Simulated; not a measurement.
Program: an electronic-structure code.

Input file:

```yaml
crystal:
  lattice:
    - [-4.1929, -4.1929, 0.0]
    - [4.1929, -4.1929, 0.0]
    - [0.0, 0.0, 5.3408]
  atoms:
    - { symbol: Si, position: [0.50680866, 0.50433433, 0.00633782] }
    - { symbol: Si, position: [-0.00075092, 0.5082839, 0.24578413] }
    - { symbol: O, position: [0.19726003, 0.50622952, 0.00034652] }
    - { symbol: O, position: [-0.0100703, 0.19900644, 0.24805346] }
    - { symbol: O, position: [0.81245494, 0.51491336, 0.00306642] }
    - { symbol: O, position: [-0.02147509, 0.80814289, 0.24358203] }
    - { symbol: Si, position: [0.52019868, 0.5011147, 0.49935581] }
    - { symbol: Si, position: [-0.00264436, 0.5138846, 0.75201458] }
    - { symbol: O, position: [0.18358001, 0.52570667, 0.49270294] }
    - { symbol: O, position: [-0.02309311, 0.19613871, 0.75441902] }
    - { symbol: O, position: [0.80868416, 0.50675346, 0.49765577] }
    - { symbol: O, position: [-0.0093804, 0.811996, 0.74942861] }
    - { symbol: Si, position: [-0.00819533, 0.00176257, 0.00172639] }
    - { symbol: Si, position: [0.49108482, -0.0034404, 0.24891398] }
    - { symbol: O, position: [0.68760514, -0.00934191, 0.00411118] }
    - { symbol: O, position: [0.50688977, 0.69000556, 0.25106029] }
    - { symbol: O, position: [0.29645091, -0.01323826, 0.0076164] }
    - { symbol: O, position: [0.50811381, 0.30315217, 0.24247801] }
    - { symbol: Si, position: [-0.0160125, -0.0035634, 0.49232253] }
    - { symbol: Si, position: [0.50279444, -0.01908222, 0.75833546] }
    - { symbol: O, position: [0.68450883, -0.00444558, 0.49898044] }
    - { symbol: O, position: [0.49836338, 0.6941821, 0.74937015] }
    - { symbol: O, position: [0.28282382, -0.04273762, 0.46687655] }
    - { symbol: O, position: [0.55933838, 0.32128717, 0.77690131] }
    - { symbol: Ni, position: [0.29862864, 0.23965395, 0.62974021] }
magnetization:
  spin_polarized: true
basis:
  ecutwfc: 420.0
kpoints:
  mp_grid: { grid: [2, 2, 3] }
hamiltonian:
  xc: pbe
  dispersion: d3bj
  pseudopotentials: { kind: paw, paw: { folder: soft_1 } }
scf:
  occupations: { method: fermi_dirac, width: 0.05 }
  lower_state_search: "off"
  max_iter: 61
neb:
  images: 0
  f_tol: 0.4
  max_iterations: 8
  order_check: false
  final_atoms:
    - { symbol: Si, position: [0.51593012, 0.50363551, 0.0076379] }
    - { symbol: Si, position: [0.0087481, 0.50359079, 0.25114377] }
    - { symbol: O, position: [0.21693467, 0.542344, 0.03283896] }
    - { symbol: O, position: [-0.00819915, 0.19700936, 0.25749198] }
    - { symbol: O, position: [0.81551536, 0.50446924, 0.0009578] }
    - { symbol: O, position: [-0.00695576, 0.81015455, 0.24892473] }
    - { symbol: Si, position: [0.50825761, 0.49826831, 0.4981955] }
    - { symbol: Si, position: [-0.00262197, 0.5190755, 0.74171004] }
    - { symbol: O, position: [0.20348515, 0.51331135, 0.4924097] }
    - { symbol: O, position: [-0.05999965, 0.17931271, 0.722734] }
    - { symbol: O, position: [0.81226183, 0.50968973, 0.49585387] }
    - { symbol: O, position: [0.00143665, 0.8060344, 0.75056547] }
    - { symbol: Si, position: [-0.02036318, -0.00105224, 0.00060183] }
    - { symbol: Si, position: [0.50065147, -0.0082387, 0.25412107] }
    - { symbol: O, position: [0.69126353, -0.00673287, 0.00229947] }
    - { symbol: O, position: [0.52124163, 0.69181196, 0.25631332] }
    - { symbol: O, position: [0.31649788, -0.02601073, 0.00730046] }
    - { symbol: O, position: [0.50994191, 0.30105161, 0.25187731] }
    - { symbol: Si, position: [-0.00687463, -0.00407183, 0.49369103] }
    - { symbol: Si, position: [0.50252015, -0.01396869, 0.74794263] }
    - { symbol: O, position: [0.68735436, -0.01487302, 0.49685616] }
    - { symbol: O, position: [0.5092495, 0.68801988, 0.75051758] }
    - { symbol: O, position: [0.30261903, -0.00621504, 0.49953174] }
    - { symbol: O, position: [0.52273066, 0.3039379, 0.74566369] }
    - { symbol: Ni, position: [0.2012012, 0.25935404, 0.86988078] }
```

Command:

```bash
$ dft run input.yaml --threads 4 --pin off --max-ram 10240MiB --backend cpu --events-out ev --progress --plain --runs-dir out
```

Task: What does the program answer?

Result: The program refused the input.

```
Error: invalid value for `neb.images`: must be ≥ 1; got 0
```

Run time: the PBE-D3(BJ) path search behind this (25 atoms in its input) lasted 0.02 s of wall time on 4 threads of Arm Neoverse V2. The host was shared, and the program was a development build.
